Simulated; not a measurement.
# CuNi5: one candidate of a structure search

Aim: relax a trial structure of CuNi5 and see where it ends.

Computed with an electronic-structure code (DFT PBE, scalar-relativistic, plane waves, PAW, unless a step's input says otherwise).

### 1 The starting structure

It takes space group P4/mmm (No. 123, tetragonal). The conventional cell has a = 2.458 Å, b = 2.458 Å, c = 10.429 Å, α = 90.00°, β = 90.00°, γ = 90.00°. Cu (site symmetry 4/mmm) has 4 Cu at 2.46 Å and 8 Ni at 2.46 Å as nearest neighbours. Ni (site symmetry 4mm) is surrounded by 12 Ni at 2.46 Å. Ni (site symmetry 4/mmm) has 12 Ni at 2.46 Å as nearest neighbours. Ni (site symmetry 4mm) is surrounded by 8 Ni at 2.46 Å and 4 Cu at 2.46 Å.

Structure file:

```cif
data_structure
_symmetry_space_group_name_H-M 'P4/mmm'
_symmetry_Int_Tables_number 123
_cell_length_a 2.4581
_cell_length_b 2.4581
_cell_length_c 10.4289
_cell_angle_alpha 90.000
_cell_angle_beta 90.000
_cell_angle_gamma 90.000
_cell_volume 63.02
loop_
_atom_site_label
_atom_site_type_symbol
_atom_site_symmetry_multiplicity
_atom_site_Wyckoff_symbol
_atom_site_fract_x
_atom_site_fract_y
_atom_site_fract_z
_atom_site_occupancy
Cu1 Cu 1 b 0.00000 0.00000 0.50000 1
Ni1 Ni 2 g 0.00000 0.00000 0.83333 1
Ni2 Ni 1 c 0.50000 0.50000 0.00000 1
Ni3 Ni 2 h 0.50000 0.50000 0.33333 1
```


### 2 The guess as it stands, on a coarse mesh

File input.yaml:

```yaml
crystal:
  lattice:
    - [2.45812219, 0.0, 0.0]
    - [0.0, 2.45812219, 0.0]
    - [0.0, 0.0, 10.4289292]
  atoms:
    - { symbol: Cu, position: [0.0, 0.0, 0.5] }
    - { symbol: Ni, position: [0.0, 0.0, 0.83333333], spin: -2.0 }
    - { symbol: Ni, position: [0.5, 0.5, 0.0], spin: -2.0 }
    - { symbol: Ni, position: [0.0, 0.0, 0.16666667], spin: -2.0 }
    - { symbol: Ni, position: [0.5, 0.5, 0.33333333], spin: 2.0 }
    - { symbol: Ni, position: [0.5, 0.5, 0.66666667], spin: -2.0 }
basis:
  ecutwfc: 420
kpoints:
  mp_grid: { grid: [8, 8, 2] }
hamiltonian:
  xc: pbe
scf:
  occupations: { method: gaussian, width: 0.1 }
  lower_state_search: "off"
output:
  forces: true
  stress: true
  eigenvalues: true
  populations: true
magnetization:
  spin_polarized: true
```

On the command line:

```sh
$ dft run input.yaml --threads 1 --pin off --max-ram 2560MiB --backend cpu --events-out ev --progress --plain --runs-dir out
```

What it wrote, cut to the lines that bear on the results:

```text
[...]
SCF converged after 35 iterations
Magnetization: -3.1434 μB (52.9283 up, 56.0717 down)
Absolute magnetization: 3.5541 μB (∫|ρ↑−ρ↓|, with the PAW one-centre terms)
Spin contamination: 0.0405 ħ² per cell (⟨S²⟩ above its minimum at these occupations)
Per-site moments (μB) at R_I (Å): [(-0.03024879327996025, 1.0139754033750001), (-0.711108011666691, 1.0139753822591069), (-0.7403634469385965, 1.0139754033750001), (-0.7110629327380478, 1.013975382259107), (-0.5593174720237637, 1.013975382259107), (-0.5593301834590683, 1.0139753822591069)]
Free energy (F): -35823.578979 eV
[...]
E sigma→0 (E₀):  -35823.554429 eV
Entropy (-TS):   -0.049100 eV (-8.183 meV/atom)
[...]
  atom   4  Ni     0.00000000     0.00000000     0.08685727
  atom   5  Ni     0.00000000     0.00000000    -0.48731486
  atom   6  Ni    -0.00000000     0.00000000     0.48727428
[...]
--- Stress (GPa, compression-positive) ---
       11.287859       0.000000       0.000000
        0.000000      11.287859       0.000000
        0.000000       0.000000       9.967784
  P = ⅓ Tr σ = 10.8478 GPa (108.478 kbar)
--- Band table (eV; the first three rows and the last of 60) ---
[...]
--- Löwdin populations: 6 sites ---
  site symbol       q [e]    m [muB]
     0     Cu     18.7558    -0.0346
     1     Ni     17.7681    -0.7037
     2     Ni     17.7704    -0.7327
     3     Ni     17.7681    -0.7037
     4     Ni     17.8206    -0.5549
     5     Ni     17.8206    -0.5549
  spilling = 0.011893 (of n_electrons = 109.000000)
```

Wall time 45 s (1 thread of Intel Xeon Platinum 8488C (Sapphire Rapids), shared host); peak memory 0.49 GiB.

Per atom:

| atom | moment in the atom's sphere (μB) | Löwdin electrons |
| --- | --- | --- |
| Cu1 | -0.03 | 18.76 |
| Ni2 | -0.71 | 17.77 |
| Ni3 | -0.74 | 17.77 |
| Ni4 | -0.71 | 17.77 |
| Ni5 | -0.56 | 17.82 |
| Ni6 | -0.56 | 17.82 |

The Löwdin counts miss 1.30 of the 109 electrons, which the atomic orbitals do not span, so they are no charges.

The probe gives pressure 10.8 GPa, largest force 0.49 eV/Å, gap on this mesh none (metal). A cheap, loose relaxation comes first.

(Continued in part 2 of 3.)
